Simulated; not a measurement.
# GaSiHO (singlet): PBE, BLYP, r2SCAN, PBE0, B3LYP, wB97M-V, B2PLYP over vertical spin and charge gaps and displaced geometries, cc-pVDZ, part 2 of 3

Gaussian basis; cc-pVDZ, all electrons in the functionals, frozen cores in the correlation of double hybrids and RPA.

## Step 14: PBE0, charge 0, triplet

The input, in.yaml:

```yaml
crystal:
  periodic: [false, false, false]
  atoms:
    - {symbol: O, position_ang: [0.000000, 0.000000, 1.211275]}
    - {symbol: Ga, position_ang: [0.000000, 0.000000, -0.518425]}
    - {symbol: Si, position_ang: [0.000000, 0.000000, -2.853625]}
    - {symbol: H, position_ang: [0.000000, 0.000000, 2.160775]}
basis:
  gaussian: {orbitals: cc-pVDZ}
magnetization: {spin_polarized: true, initial_magnetization: 2}
hamiltonian: {xc: {name: PBE0}}
output: {forces: true, orbitals: {seedname: orbitals}}
```

The run is started by

```
$ dft run in.yaml --threads 1 --pin off --events-out ev --progress --plain --max-ram 2393MiB
```

Output:

```text
Functional definition: PBE0
  name "PBE0"
  cite "Adamo & Barone, J. Chem. Phys. 110, 6158 (1999) doi:10.1063/1.478522"
  cite "Perdew, Burke & Ernzerhof, Phys. Rev. Lett. 77, 3865 (1996) doi:10.1103/PhysRevLett.77.3865"
  parent pbe
  parameter a = 0.25
  parameter kappa = 0.804
  parameter beta = 0.06672455060314922
  exchange = (1 - a)*pbe_x(kappa = kappa, mu = beta*pi^2/3) + a*exact_x
  correlation = pbe_c(beta = beta)
680 factors; integrals over basis functions are off by at most 1.4e-3 eV
mean field evaluation 1: about -62299.4297 eV, gradient 3.6e1 eV
mean field evaluation 2: about -62256.6478 eV, gradient 1.0e2 eV
mean field evaluation 4: about -62303.9627 eV, gradient 4.9e0 eV
mean field evaluation 8: about -62304.2572 eV, gradient 9.8e-2 eV
mean field evaluation 16: about -62304.2573 eV, gradient 2.4e-4 eV
mean field -62304.25730738 eV, -2289.6392247038 hartree, gradient 8.0e-5 eV, S^2 2.007215; 0 other end points of the search recorded, 0 dependent functions left out
the calculation of the forces begins
reference -62304.25733194 eV, -2289.6392256066 hartree; 28, 26 occupied and 36, 38 virtual orbitals, 680 factors
Total energy: -62304.25733194 eV, -2289.6392256066 hartree
Atom 0 at     0.000000     0.000000     1.211275 Å, force     0.000000    -0.000000     0.118322 eV/Å
Atom 1 at     0.000000     0.000000    -0.518425 Å, force     0.000000     0.000000    -0.202221 eV/Å
Atom 2 at     0.000000     0.000000    -2.853625 Å, force    -0.000000    -0.000000    -0.157012 eV/Å
Atom 3 at     0.000000     0.000000     2.160775 Å, force    -0.000000     0.000000     0.240911 eV/Å
Dipole moment:     0.000000     0.000000     0.581520 e Å
```

Wall time 7 s (1 thread of Arm Neoverse N1, shared host).

From the report: ⟨S²⟩ of the determinant 2.007 (pure triplet: 2.00).

From charge 0, singlet: -23.4 kJ/mol.

## Step 15: PBE0, charge 1, doublet

in.yaml, as its differences from that of step 14:

```diff
@@ -9,4 +9,5 @@
   gaussian: {orbitals: cc-pVDZ}
-magnetization: {spin_polarized: true, initial_magnetization: 2}
+total_charge: 1
+magnetization: {spin_polarized: true, initial_magnetization: 1}
 hamiltonian: {xc: {name: PBE0}}
-output: {forces: true, orbitals: {seedname: orbitals}}
+output: {orbitals: {seedname: orbitals}}
```

The command is unchanged.

Output (excerpt; [...] marks lines left out):

```text
Functional definition: PBE0
  name "PBE0"
  cite "Adamo & Barone, J. Chem. Phys. 110, 6158 (1999) doi:10.1063/1.478522"
  cite "Perdew, Burke & Ernzerhof, Phys. Rev. Lett. 77, 3865 (1996) doi:10.1103/PhysRevLett.77.3865"
  parent pbe
[...]
680 factors; integrals over basis functions are off by at most 1.4e-3 eV
[...]
mean field -62296.60445575 eV, -2289.3579875937 hartree, gradient 4.1e-5 eV, S^2 0.754877; 1 other end points of the search recorded, 0 dependent functions left out
reference -62296.60448287 eV, -2289.3579885905 hartree; 27, 26 occupied and 37, 38 virtual orbitals, 680 factors
Total energy: -62296.60448287 eV, -2289.3579885905 hartree
```

Wall time 7 s (1 thread of Arm Neoverse N1, shared host).

From the report: ⟨S²⟩ of the determinant 0.755 (pure doublet: 0.75).

From charge 0, singlet: +715.0 kJ/mol.

## Step 16: PBE0, displaced geometry v1

The input, in.yaml:

```yaml
crystal:
  periodic: [false, false, false]
  atoms:
    - {symbol: O, position_ang: [0.002337, -0.001845, 1.233496]}
    - {symbol: Ga, position_ang: [0.001504, -0.017987, -0.507357]}
    - {symbol: Si, position_ang: [0.049468, 0.041323, -2.885170]}
    - {symbol: H, position_ang: [-0.053309, -0.021491, 2.159032]}
basis:
  gaussian: {orbitals: cc-pVDZ}
magnetization: {spin_polarized: true, initial_magnetization: 0}
hamiltonian: {xc: {name: PBE0}}
output: {forces: true, orbitals: {seedname: orbitals}}
```

The command is unchanged.

Output:

```text
Functional definition: PBE0
  name "PBE0"
  cite "Adamo & Barone, J. Chem. Phys. 110, 6158 (1999) doi:10.1063/1.478522"
  cite "Perdew, Burke & Ernzerhof, Phys. Rev. Lett. 77, 3865 (1996) doi:10.1103/PhysRevLett.77.3865"
  parent pbe
  parameter a = 0.25
  parameter kappa = 0.804
  parameter beta = 0.06672455060314922
  exchange = (1 - a)*pbe_x(kappa = kappa, mu = beta*pi^2/3) + a*exact_x
  correlation = pbe_c(beta = beta)
680 factors; integrals over basis functions are off by at most 1.4e-3 eV
mean field evaluation 1: about -62298.2368 eV, gradient 3.7e1 eV
mean field evaluation 2: about -62239.8273 eV, gradient 1.1e2 eV
mean field evaluation 4: about -62302.2931 eV, gradient 9.3e0 eV
mean field evaluation 8: about -62303.2136 eV, gradient 4.4e-1 eV
mean field evaluation 16: about -62303.2153 eV, gradient 7.0e-4 eV
mean field evaluation 32: about -62303.2782 eV, gradient 6.2e-1 eV
mean field evaluation 64: about -62303.9979 eV, gradient 1.2e-3 eV
mean field evaluation 96: about -62303.9979 eV, gradient 7.9e-6 eV
mean field evaluation 128: about -62303.9979 eV, gradient 5.6e-5 eV
mean field -62303.99787763 eV, -2289.6296908362 hartree, gradient 1.4e-11 eV, S^2 1.009224; 4 other end points of the search recorded, 0 dependent functions left out
the calculation of the forces begins
reference -62303.99790147 eV, -2289.6296917123 hartree; 27, 27 occupied and 37, 37 virtual orbitals, 680 factors
Total energy: -62303.99790147 eV, -2289.6296917123 hartree
Atom 0 at     0.002337    -0.001845     1.233496 Å, force     0.169132     0.065860    -1.589313 eV/Å
Atom 1 at     0.001504    -0.017987    -0.507357 Å, force    -0.015147     0.008806    -0.226961 eV/Å
Atom 2 at     0.049468     0.041323    -2.885170 Å, force    -0.006802    -0.012698     0.185247 eV/Å
Atom 3 at    -0.053309    -0.021491     2.159032 Å, force    -0.147183    -0.061968     1.631027 eV/Å
Dipole moment:    -0.031639    -0.021336     0.532509 e Å
```

It took 3.3 min on 1 thread of Arm Neoverse N1, shared host; peak memory 0.25 GiB.

From the report: ⟨S²⟩ of the determinant 1.009 (pure singlet: 0.00). The determinant is far from a pure spin state, so its energy mixes those of several spin states (harmless only where they are near-degenerate, as at dissociation).

From charge 0, singlet: +1.7 kJ/mol.

## Step 17: PBE0, displaced geometry v2

The input, in.yaml:

```yaml
crystal:
  periodic: [false, false, false]
  atoms:
    - {symbol: O, position_ang: [0.064568, 0.023749, 1.202116]}
    - {symbol: Ga, position_ang: [-0.100306, 0.032123, -0.515990]}
    - {symbol: Si, position_ang: [-0.023685, -0.000301, -2.859370]}
    - {symbol: H, position_ang: [0.059423, -0.055571, 2.173244]}
basis:
  gaussian: {orbitals: cc-pVDZ}
magnetization: {spin_polarized: true, initial_magnetization: 0}
hamiltonian: {xc: {name: PBE0}}
output: {forces: true, orbitals: {seedname: orbitals}}
```

The command is unchanged.

Output:

```text
Functional definition: PBE0
  name "PBE0"
  cite "Adamo & Barone, J. Chem. Phys. 110, 6158 (1999) doi:10.1063/1.478522"
  cite "Perdew, Burke & Ernzerhof, Phys. Rev. Lett. 77, 3865 (1996) doi:10.1103/PhysRevLett.77.3865"
  parent pbe
  parameter a = 0.25
  parameter kappa = 0.804
  parameter beta = 0.06672455060314922
  exchange = (1 - a)*pbe_x(kappa = kappa, mu = beta*pi^2/3) + a*exact_x
  correlation = pbe_c(beta = beta)
680 factors; integrals over basis functions are off by at most 1.4e-3 eV
mean field evaluation 1: about -62298.3915 eV, gradient 3.6e1 eV
mean field evaluation 2: about -62245.5436 eV, gradient 1.1e2 eV
mean field evaluation 4: about -62302.4406 eV, gradient 8.5e0 eV
mean field evaluation 8: about -62303.2243 eV, gradient 4.0e-1 eV
mean field evaluation 16: about -62303.2257 eV, gradient 2.1e-3 eV
mean field evaluation 32: about -62303.2261 eV, gradient 2.2e-5 eV
mean field evaluation 64: about -62304.0054 eV, gradient 1.2e-5 eV
mean field evaluation 96: about -62303.9777 eV, gradient 1.4e0 eV
mean field -62304.00538007 eV, -2289.6299665460 hartree, gradient 2.6e-10 eV, S^2 1.009186; 5 other end points of the search recorded, 0 dependent functions left out
the calculation of the forces begins
reference -62304.00540401 eV, -2289.6299674258 hartree; 27, 27 occupied and 37, 37 virtual orbitals, 680 factors
Total energy: -62304.00540401 eV, -2289.6299674258 hartree
Atom 0 at     0.064568     0.023749     1.202116 Å, force     0.144035     0.010455     1.597111 eV/Å
Atom 1 at    -0.100306     0.032123    -0.515990 Å, force    -0.027586    -0.049844    -0.433460 eV/Å
Atom 2 at    -0.023685    -0.000301    -2.859370 Å, force    -0.029878     0.007952    -0.086855 eV/Å
Atom 3 at     0.059423    -0.055571     2.173244 Å, force    -0.086571     0.031437    -1.076796 eV/Å
Dipole moment:    -0.041639    -0.024941     0.575051 e Å
```

Wall time 87 s (1 thread of Arm Neoverse N1, shared host); peak memory 0.25 GiB.

From the report: ⟨S²⟩ of the determinant 1.009 (pure singlet: 0.00). The determinant is far from a pure spin state, so its energy mixes those of several spin states (harmless only where they are near-degenerate, as at dissociation).

From charge 0, singlet: +1.0 kJ/mol.

## Step 18: B3LYP, charge 0, singlet

The input, in.yaml:

```yaml
crystal:
  periodic: [false, false, false]
  atoms:
    - {symbol: O, position_ang: [0.000000, 0.000000, 1.211275]}
    - {symbol: Ga, position_ang: [0.000000, 0.000000, -0.518425]}
    - {symbol: Si, position_ang: [0.000000, 0.000000, -2.853625]}
    - {symbol: H, position_ang: [0.000000, 0.000000, 2.160775]}
basis:
  gaussian: {orbitals: cc-pVDZ}
magnetization: {spin_polarized: true, initial_magnetization: 0}
hamiltonian: {xc: {name: B3LYP}}
```

Launched as before.

Output (excerpt; [...] marks lines left out):

```text
Functional definition: B3LYP
  name "B3LYP"
  cite "Stephens, Devlin, Chabalowski & Frisch, J. Phys. Chem. 98, 11623 (1994) doi:10.1021/j100096a001"
  cite "Becke, Phys. Rev. A 38, 3098 (1988) doi:10.1103/PhysRevA.38.3098"
  cite "Lee, Yang & Parr, Phys. Rev. B 37, 785 (1988) doi:10.1103/PhysRevB.37.785"
  cite "Vosko, Wilk & Nusair, Can. J. Phys. 58, 1200 (1980) doi:10.1139/p80-159"
[...]
680 factors; integrals over basis functions are off by at most 1.4e-3 eV
[...]
mean field -62318.20201951 eV, -2290.1516834224 hartree, gradient 5.6e-5 eV, S^2 1.006457; 5 other end points of the search recorded, 0 dependent functions left out
reference -62318.20221631 eV, -2290.1516906548 hartree; 27, 27 occupied and 37, 37 virtual orbitals, 680 factors
Total energy: -62318.20221631 eV, -2290.1516906548 hartree
```

Wall time 23 s (1 thread of Arm Neoverse N1, shared host).

From the report: ⟨S²⟩ of the determinant 1.006 (pure singlet: 0.00). The determinant is far from a pure spin state, so its energy mixes those of several spin states (harmless only where they are near-degenerate, as at dissociation).

## Step 19: B3LYP, charge 0, triplet

in.yaml, as its differences from that of step 18:

```diff
@@ -9,3 +9,3 @@
   gaussian: {orbitals: cc-pVDZ}
-magnetization: {spin_polarized: true, initial_magnetization: 0}
+magnetization: {spin_polarized: true, initial_magnetization: 2}
 hamiltonian: {xc: {name: B3LYP}}
```

The command is unchanged.

Output (excerpt; [...] marks lines left out):

```text
Functional definition: B3LYP
  name "B3LYP"
  cite "Stephens, Devlin, Chabalowski & Frisch, J. Phys. Chem. 98, 11623 (1994) doi:10.1021/j100096a001"
  cite "Becke, Phys. Rev. A 38, 3098 (1988) doi:10.1103/PhysRevA.38.3098"
  cite "Lee, Yang & Parr, Phys. Rev. B 37, 785 (1988) doi:10.1103/PhysRevB.37.785"
  cite "Vosko, Wilk & Nusair, Can. J. Phys. 58, 1200 (1980) doi:10.1139/p80-159"
[...]
680 factors; integrals over basis functions are off by at most 1.4e-3 eV
[...]
mean field -62318.38481548 eV, -2290.1584010505 hartree, gradient 1.7e-5 eV, S^2 2.004655; 0 other end points of the search recorded, 0 dependent functions left out
reference -62318.38501301 eV, -2290.1584083097 hartree; 28, 26 occupied and 36, 38 virtual orbitals, 680 factors
Total energy: -62318.38501301 eV, -2290.1584083097 hartree
```

It took 6 s on 1 thread of Arm Neoverse N1, shared host.

From the report: ⟨S²⟩ of the determinant 2.005 (pure triplet: 2.00).

From charge 0, singlet: -17.6 kJ/mol.

## Step 20: B3LYP, charge 1, doublet

in.yaml, as its differences from that of step 19:

```diff
@@ -9,3 +9,4 @@
   gaussian: {orbitals: cc-pVDZ}
-magnetization: {spin_polarized: true, initial_magnetization: 2}
+total_charge: 1
+magnetization: {spin_polarized: true, initial_magnetization: 1}
 hamiltonian: {xc: {name: B3LYP}}
```

The command is unchanged.

Output (excerpt; [...] marks lines left out):

```text
Functional definition: B3LYP
  name "B3LYP"
  cite "Stephens, Devlin, Chabalowski & Frisch, J. Phys. Chem. 98, 11623 (1994) doi:10.1021/j100096a001"
  cite "Becke, Phys. Rev. A 38, 3098 (1988) doi:10.1103/PhysRevA.38.3098"
  cite "Lee, Yang & Parr, Phys. Rev. B 37, 785 (1988) doi:10.1103/PhysRevB.37.785"
  cite "Vosko, Wilk & Nusair, Can. J. Phys. 58, 1200 (1980) doi:10.1139/p80-159"
[...]
680 factors; integrals over basis functions are off by at most 1.4e-3 eV
[...]
mean field -62310.85918422 eV, -2289.8818392028 hartree, gradient 4.7e-5 eV, S^2 0.753444; 2 other end points of the search recorded, 0 dependent functions left out
reference -62310.85939722 eV, -2289.8818470304 hartree; 27, 26 occupied and 37, 38 virtual orbitals, 680 factors
Total energy: -62310.85939722 eV, -2289.8818470304 hartree
```

Run time: 8 s. Hardware: 1 thread of Arm Neoverse N1, shared host.

From the report: ⟨S²⟩ of the determinant 0.753 (pure doublet: 0.75).

From charge 0, singlet: +708.5 kJ/mol.

## Step 21: B3LYP, displaced geometry v1

The input, in.yaml:

```yaml
crystal:
  periodic: [false, false, false]
  atoms:
    - {symbol: O, position_ang: [0.002337, -0.001845, 1.233496]}
    - {symbol: Ga, position_ang: [0.001504, -0.017987, -0.507357]}
    - {symbol: Si, position_ang: [0.049468, 0.041323, -2.885170]}
    - {symbol: H, position_ang: [-0.053309, -0.021491, 2.159032]}
basis:
  gaussian: {orbitals: cc-pVDZ}
magnetization: {spin_polarized: true, initial_magnetization: 0}
hamiltonian: {xc: {name: B3LYP}}
```

Same command.

Output (excerpt; [...] marks lines left out):

```text
Functional definition: B3LYP
  name "B3LYP"
  cite "Stephens, Devlin, Chabalowski & Frisch, J. Phys. Chem. 98, 11623 (1994) doi:10.1021/j100096a001"
  cite "Becke, Phys. Rev. A 38, 3098 (1988) doi:10.1103/PhysRevA.38.3098"
  cite "Lee, Yang & Parr, Phys. Rev. B 37, 785 (1988) doi:10.1103/PhysRevB.37.785"
  cite "Vosko, Wilk & Nusair, Can. J. Phys. 58, 1200 (1980) doi:10.1139/p80-159"
[...]
680 factors; integrals over basis functions are off by at most 1.4e-3 eV
[...]
mean field -62318.19393673 eV, -2290.1513863859 hartree, gradient 1.2e-7 eV, S^2 1.006554; 6 other end points of the search recorded, 0 dependent functions left out
reference -62318.19413338 eV, -2290.1513936127 hartree; 27, 27 occupied and 37, 37 virtual orbitals, 680 factors
Total energy: -62318.19413338 eV, -2290.1513936127 hartree
```

Run time: 97 s. Hardware: 1 thread of Arm Neoverse N1, shared host; peak memory 0.25 GiB.

From the report: ⟨S²⟩ of the determinant 1.007 (pure singlet: 0.00). The determinant is far from a pure spin state, so its energy mixes those of several spin states (harmless only where they are near-degenerate, as at dissociation).

From charge 0, singlet: +0.8 kJ/mol.

## Step 22: B3LYP, displaced geometry v2

The input, in.yaml:

```yaml
crystal:
  periodic: [false, false, false]
  atoms:
    - {symbol: O, position_ang: [0.064568, 0.023749, 1.202116]}
    - {symbol: Ga, position_ang: [-0.100306, 0.032123, -0.515990]}
    - {symbol: Si, position_ang: [-0.023685, -0.000301, -2.859370]}
    - {symbol: H, position_ang: [0.059423, -0.055571, 2.173244]}
basis:
  gaussian: {orbitals: cc-pVDZ}
magnetization: {spin_polarized: true, initial_magnetization: 0}
hamiltonian: {xc: {name: B3LYP}}
```

Same command.

Output (excerpt; [...] marks lines left out):

```text
Functional definition: B3LYP
  name "B3LYP"
  cite "Stephens, Devlin, Chabalowski & Frisch, J. Phys. Chem. 98, 11623 (1994) doi:10.1021/j100096a001"
  cite "Becke, Phys. Rev. A 38, 3098 (1988) doi:10.1103/PhysRevA.38.3098"
  cite "Lee, Yang & Parr, Phys. Rev. B 37, 785 (1988) doi:10.1103/PhysRevB.37.785"
  cite "Vosko, Wilk & Nusair, Can. J. Phys. 58, 1200 (1980) doi:10.1139/p80-159"
[...]
680 factors; integrals over basis functions are off by at most 1.4e-3 eV
[...]
mean field -62318.19780880 eV, -2290.1515286819 hartree, gradient 2.4e-7 eV, S^2 1.006516; 4 other end points of the search recorded, 0 dependent functions left out
reference -62318.19800806 eV, -2290.1515360044 hartree; 27, 27 occupied and 37, 37 virtual orbitals, 680 factors
Total energy: -62318.19800806 eV, -2290.1515360044 hartree
```

Run time: 85 s. Hardware: 1 thread of Arm Neoverse N1, shared host; peak memory 0.25 GiB.

From the report: ⟨S²⟩ of the determinant 1.007 (pure singlet: 0.00). The determinant is far from a pure spin state, so its energy mixes those of several spin states (harmless only where they are near-degenerate, as at dissociation).

From charge 0, singlet: +0.4 kJ/mol.

## Step 23: wB97M-V, charge 0, singlet

The input, in.yaml:

```yaml
crystal:
  periodic: [false, false, false]
  atoms:
    - {symbol: O, position_ang: [0.000000, 0.000000, 1.211275]}
    - {symbol: Ga, position_ang: [0.000000, 0.000000, -0.518425]}
    - {symbol: Si, position_ang: [0.000000, 0.000000, -2.853625]}
    - {symbol: H, position_ang: [0.000000, 0.000000, 2.160775]}
basis:
  gaussian: {orbitals: cc-pVDZ}
magnetization: {spin_polarized: true, initial_magnetization: 0}
hamiltonian: {xc: {name: wB97M-V}}
output: {orbitals: {seedname: orbitals}}
```

The command is unchanged.

Output (excerpt; [...] marks lines left out):

```text
Functional definition: wB97M-V
  name "wB97M-V"
  cite "Mardirossian & Head-Gordon, J. Chem. Phys. 144, 214110 (2016) doi:10.1063/1.4952647"
  cite "Becke, J. Chem. Phys. 107, 8554 (1997) doi:10.1063/1.475007"
  cite "Vydrov & Van Voorhis, J. Chem. Phys. 133, 244103 (2010) doi:10.1063/1.3521275"
  # Of w^i u^j: cxij and so on, Table III.
[...]
  gx(w, u) = 1 - cx + cx01*u + cx10*w
[...]
680 factors; integrals over basis functions are off by at most 1.4e-3 eV
187 factors; integrals over basis functions are off by at most 1.3e-5 eV
[...]
mean field -62312.31209358 eV, -2289.9352326369 hartree, gradient 5.4e-5 eV, S^2 1.002229; 5 other end points of the search recorded, 0 dependent functions left out
reference -62312.31213126 eV, -2289.9352340215 hartree; 27, 27 occupied and 37, 37 virtual orbitals, 680 factors
Total energy: -62312.31213126 eV, -2289.9352340215 hartree
```

It took 80 s on 1 thread of Arm Neoverse N1, shared host; peak memory 0.31 GiB.

From the report: ⟨S²⟩ of the determinant 1.002 (pure singlet: 0.00). The determinant is far from a pure spin state, so its energy mixes those of several spin states (harmless only where they are near-degenerate, as at dissociation).

## Step 24: wB97M-V, charge 0, triplet

in.yaml, as its differences from that of step 23:

```diff
@@ -9,4 +9,4 @@
   gaussian: {orbitals: cc-pVDZ}
-magnetization: {spin_polarized: true, initial_magnetization: 0}
+magnetization: {spin_polarized: true, initial_magnetization: 2}
 hamiltonian: {xc: {name: wB97M-V}}
-output: {orbitals: {seedname: orbitals}}
+output: {forces: true, orbitals: {seedname: orbitals}}
```

Launched as before.

Output:

```text
Functional definition: wB97M-V
  name "wB97M-V"
  cite "Mardirossian & Head-Gordon, J. Chem. Phys. 144, 214110 (2016) doi:10.1063/1.4952647"
  cite "Becke, J. Chem. Phys. 107, 8554 (1997) doi:10.1063/1.475007"
  cite "Vydrov & Van Voorhis, J. Chem. Phys. 133, 244103 (2010) doi:10.1063/1.3521275"
  # Of w^i u^j: cxij and so on, Table III.
  parameter omega = 0.3/bohr
  parameter cx = 0.15
  parameter cx01 = 1.007
  parameter cx10 = 0.259
  parameter css00 = 0.443
  parameter css04 = -1.437
  parameter css10 = -4.535
  parameter css20 = -3.390
  parameter css43 = 4.278
  parameter cos00 = 1.000
  parameter cos10 = 1.358
  parameter cos20 = 2.924
  parameter cos21 = -8.812
  parameter cos60 = -1.390
  parameter cos61 = 9.142
  parameter b = 6.0
  parameter c = 0.01
  gx(w, u) = 1 - cx + cx01*u + cx10*w
  gss(w, u) = css00 + css04*u^4 + css10*w + css20*w^2 + css43*w^4*u^3
  gos(w, u) = cos00 + cos10*w + (cos20 + cos21*u)*w^2 + (cos60 + cos61*u)*w^6
  exchange = spin_sum(e_x_unif_sr(omega)*gx(b97_w, b97_u_x)) + cx*exact_x_sr(omega) + exact_x_lr(omega)
  correlation = spin_sum(e_c_pw_mod_same_spin*gss(b97_w, b97_u_same))
      + integral(e_c_pw_mod_opposite_spin*gos(b97_w_opposite, b97_u_opposite)) + vv10(b, c)
680 factors; integrals over basis functions are off by at most 1.4e-3 eV
187 factors; integrals over basis functions are off by at most 1.3e-5 eV
mean field evaluation 1: about -62308.3074 eV, gradient 3.4e1 eV
mean field evaluation 2: about -62303.2343 eV, gradient 5.0e1 eV
mean field evaluation 4: about -62312.5675 eV, gradient 4.4e-1 eV
mean field evaluation 8: about -62312.6053 eV, gradient 6.4e-2 eV
mean field evaluation 16: about -62312.6054 eV, gradient 1.7e-4 eV
mean field -62312.60544033 eV, -2289.9460129311 hartree, gradient 6.0e-5 eV, S^2 2.002587; 0 other end points of the search recorded, 0 dependent functions left out
the calculation of the forces begins
reference -62312.60547783 eV, -2289.9460143094 hartree; 28, 26 occupied and 36, 38 virtual orbitals, 680 factors
Total energy: -62312.60547783 eV, -2289.9460143094 hartree
Atom 0 at     0.000000     0.000000     1.211275 Å, force    -0.000000    -0.000000     0.104864 eV/Å
Atom 1 at     0.000000     0.000000    -0.518425 Å, force     0.000000     0.000000    -0.206788 eV/Å
Atom 2 at     0.000000     0.000000    -2.853625 Å, force    -0.000000    -0.000000    -0.178907 eV/Å
Atom 3 at     0.000000     0.000000     2.160775 Å, force     0.000000     0.000000     0.280831 eV/Å
Dipole moment:     0.000000     0.000000     0.546805 e Å
```

Run time: 28 s. Hardware: 1 thread of Arm Neoverse N1, shared host; peak memory 0.3 GiB.

From the report: ⟨S²⟩ of the determinant 2.003 (pure triplet: 2.00).

From charge 0, singlet: -28.3 kJ/mol.

[end of part 2 of 3]
